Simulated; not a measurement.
# Molecular dynamics of Ba2ScReO6

Input file:

```yaml
crystal:
  lattice:
    - [8.20559, 4.102795, 4.102795]
    - [4.102795, 8.20559, 4.102795]
    - [4.102795, 4.102795, 8.20559]
  atoms:
    - { symbol: Ba, position: [0.0779058, 0.13659087, 0.14007076] }
    - { symbol: Ba, position: [0.35296774, 0.35851406, 0.39834466] }
    - { symbol: Sc, position: [0.25202491, 0.25489673, 0.2176505] }
    - { symbol: Re, position: [-0.02241493, -0.00286937, 0.00583079] }
    - { symbol: O, position: [0.81414186, 0.39219025, 0.42696734] }
    - { symbol: O, position: [0.62611205, 0.14113698, 0.11267313] }
    - { symbol: O, position: [0.35602816, 0.8434159, 0.42053827] }
    - { symbol: O, position: [0.14312265, 0.63120238, 0.07602585] }
    - { symbol: O, position: [0.38524141, 0.35157495, 0.86495911] }
    - { symbol: O, position: [0.0789632, 0.14125558, 0.64937542] }
    - { symbol: Ba, position: [0.65048678, 0.61130943, 0.61601234] }
    - { symbol: Ba, position: [0.87029133, 0.91946833, 0.82880789] }
    - { symbol: Sc, position: [0.73307028, 0.78045997, 0.73885377] }
    - { symbol: Re, position: [0.47019013, 0.53229917, 0.49335767] }
    - { symbol: O, position: [0.29806099, 0.88908663, 0.93165522] }
    - { symbol: O, position: [0.11562469, 0.64385068, 0.61183771] }
    - { symbol: O, position: [0.87481195, 0.35881859, 0.86125237] }
    - { symbol: O, position: [0.60384954, 0.16792654, 0.57568456] }
    - { symbol: O, position: [0.88121252, 0.8589401, 0.35578234] }
    - { symbol: O, position: [0.61304333, 0.69364334, 0.09319716] }
basis:
  ecutwfc: 420.0
kpoints:
  mp_grid: { grid: [2, 2, 2] }
hamiltonian:
  xc: pbe
scf:
  occupations: { method: fermi_dirac, width: 0.17 }
  lower_state_search: "off"
md:
  timestep: 1.5
  n_steps: 160
  ensemble: nvt_langevin
  temperature: 1200.0
  initial_velocities: maxwell_boltzmann
  seed: 299897
  friction: 0.01
```

Command:

```bash
$ dft run input.yaml --threads 2 --pin off --max-ram 5120MiB --backend cpu --events-out ev --progress --plain --runs-dir out
```

It goes on from the last frame of an earlier run, with new velocities.

Output, in part (step lines):

```
md step     0: t =     0.00 fs  T =  1140.0 K  F+E_penalty+E_count = -56636.59462179 eV  E_kin = 2.947128 eV  (10 SCF iters)
md step     1: t =     1.50 fs  T =  1294.6 K  F+E_penalty+E_count = -56636.74618036 eV  E_kin = 3.346776 eV  (9 SCF iters)
md step     2: t =     3.00 fs  T =  1313.4 K  F+E_penalty+E_count = -56636.92543357 eV  E_kin = 3.395405 eV  (10 SCF iters)
md step     3: t =     4.50 fs  T =  1409.3 K  F+E_penalty+E_count = -56637.08899683 eV  E_kin = 3.643225 eV  (9 SCF iters)
md step     4: t =     6.00 fs  T =  1355.3 K  F+E_penalty+E_count = -56637.22401936 eV  E_kin = 3.503635 eV  (9 SCF iters)
md step     5: t =     7.50 fs  T =  1517.5 K  F+E_penalty+E_count = -56637.32393805 eV  E_kin = 3.923151 eV  (8 SCF iters)
md step     6: t =     9.00 fs  T =  1434.2 K  F+E_penalty+E_count = -56637.37960540 eV  E_kin = 3.707689 eV  (8 SCF iters)
md step     7: t =    10.50 fs  T =  1351.8 K  F+E_penalty+E_count = -56637.39325700 eV  E_kin = 3.494744 eV  (7 SCF iters)
[... lines left out ...]
md step   160: t =   240.00 fs  T =   785.3 K  F+E_penalty+E_count = -56636.95621025 eV  E_kin = 2.030150 eV  (10 SCF iters)
```

The steps, from the saved trajectory:

| time (fs) | T (K) | potential energy less start (eV) |
| --- | --- | --- |
| 0.0 | 1140 | 0.000 |
| 7.5 | 1518 | -0.729 |
| 15.0 | 1426 | -0.644 |
| 22.5 | 1231 | -0.044 |
| 30.0 | 1064 | 0.213 |
| 37.5 | 1028 | -0.076 |
| 45.0 | 1148 | -0.225 |
| 52.5 | 1128 | 0.204 |
| 60.0 | 1086 | 0.529 |
| 67.5 | 1157 | 0.414 |
| 75.0 | 1036 | 0.667 |
| 82.5 | 917 | 0.837 |
| 90.0 | 980 | 0.578 |
| 97.5 | 1103 | 0.472 |
| 105.0 | 948 | 0.762 |
| 112.5 | 1210 | 0.594 |
| 120.0 | 1383 | -0.087 |
| 127.5 | 1292 | 0.036 |
| 135.0 | 1280 | 0.296 |
| 142.5 | 1386 | -0.334 |
| 150.0 | 1344 | -0.472 |
| 157.5 | 1268 | -0.088 |
| 165.0 | 1076 | 0.282 |
| 172.5 | 1148 | 0.351 |
| 180.0 | 1153 | -0.018 |
| 187.5 | 1233 | -0.222 |
| 195.0 | 1139 | -0.059 |
| 202.5 | 894 | -0.191 |
| 210.0 | 840 | -0.515 |
| 217.5 | 943 | -0.753 |
| 225.0 | 1072 | -0.928 |
| 232.5 | 859 | -0.543 |
| 240.0 | 785 | -0.362 |

The run went to its last step. A run of 0.24 ps of so small a system gives no equilibrium averages. Limits of this set-up: coarse k mesh.

Mean squared displacements from the first frame to the last, about the centre of mass: Ba 0.08 Å², Sc 0.11 Å², Re 0.04 Å², O 0.09 Å².

Last frame:

```xyz
20
Lattice="8.2056 4.1028 4.1028 4.1028 8.2056 4.1028 4.1028 4.1028 8.2056" Properties=species:S:1:pos:R:3
Ba 1.870 2.194 1.914
Ba 5.975 6.391 6.005
Sc 3.691 4.125 4.060
Re -0.275 0.192 -0.102
O 9.912 7.989 8.178
O 5.999 4.162 4.196
O 8.156 10.478 8.026
O 3.723 6.248 3.979
O 7.864 8.198 9.908
O 3.861 4.346 6.248
Ba 10.066 10.369 10.043
Ba 14.114 14.417 14.346
Sc 11.951 12.293 12.080
Re 7.967 8.220 8.062
O 9.967 12.273 12.273
O 5.961 8.381 7.959
O 12.230 10.267 12.139
O 7.847 6.200 7.883
O 11.951 12.525 10.116
O 7.916 8.426 6.086
```

Time of the run: 19 min on 2 threads of Intel(R) Xeon(R) Platinum 8259CL CPU @ 2.50GHz (Skylake/Cascade Lake), on a shared host, peak memory 1 GiB.
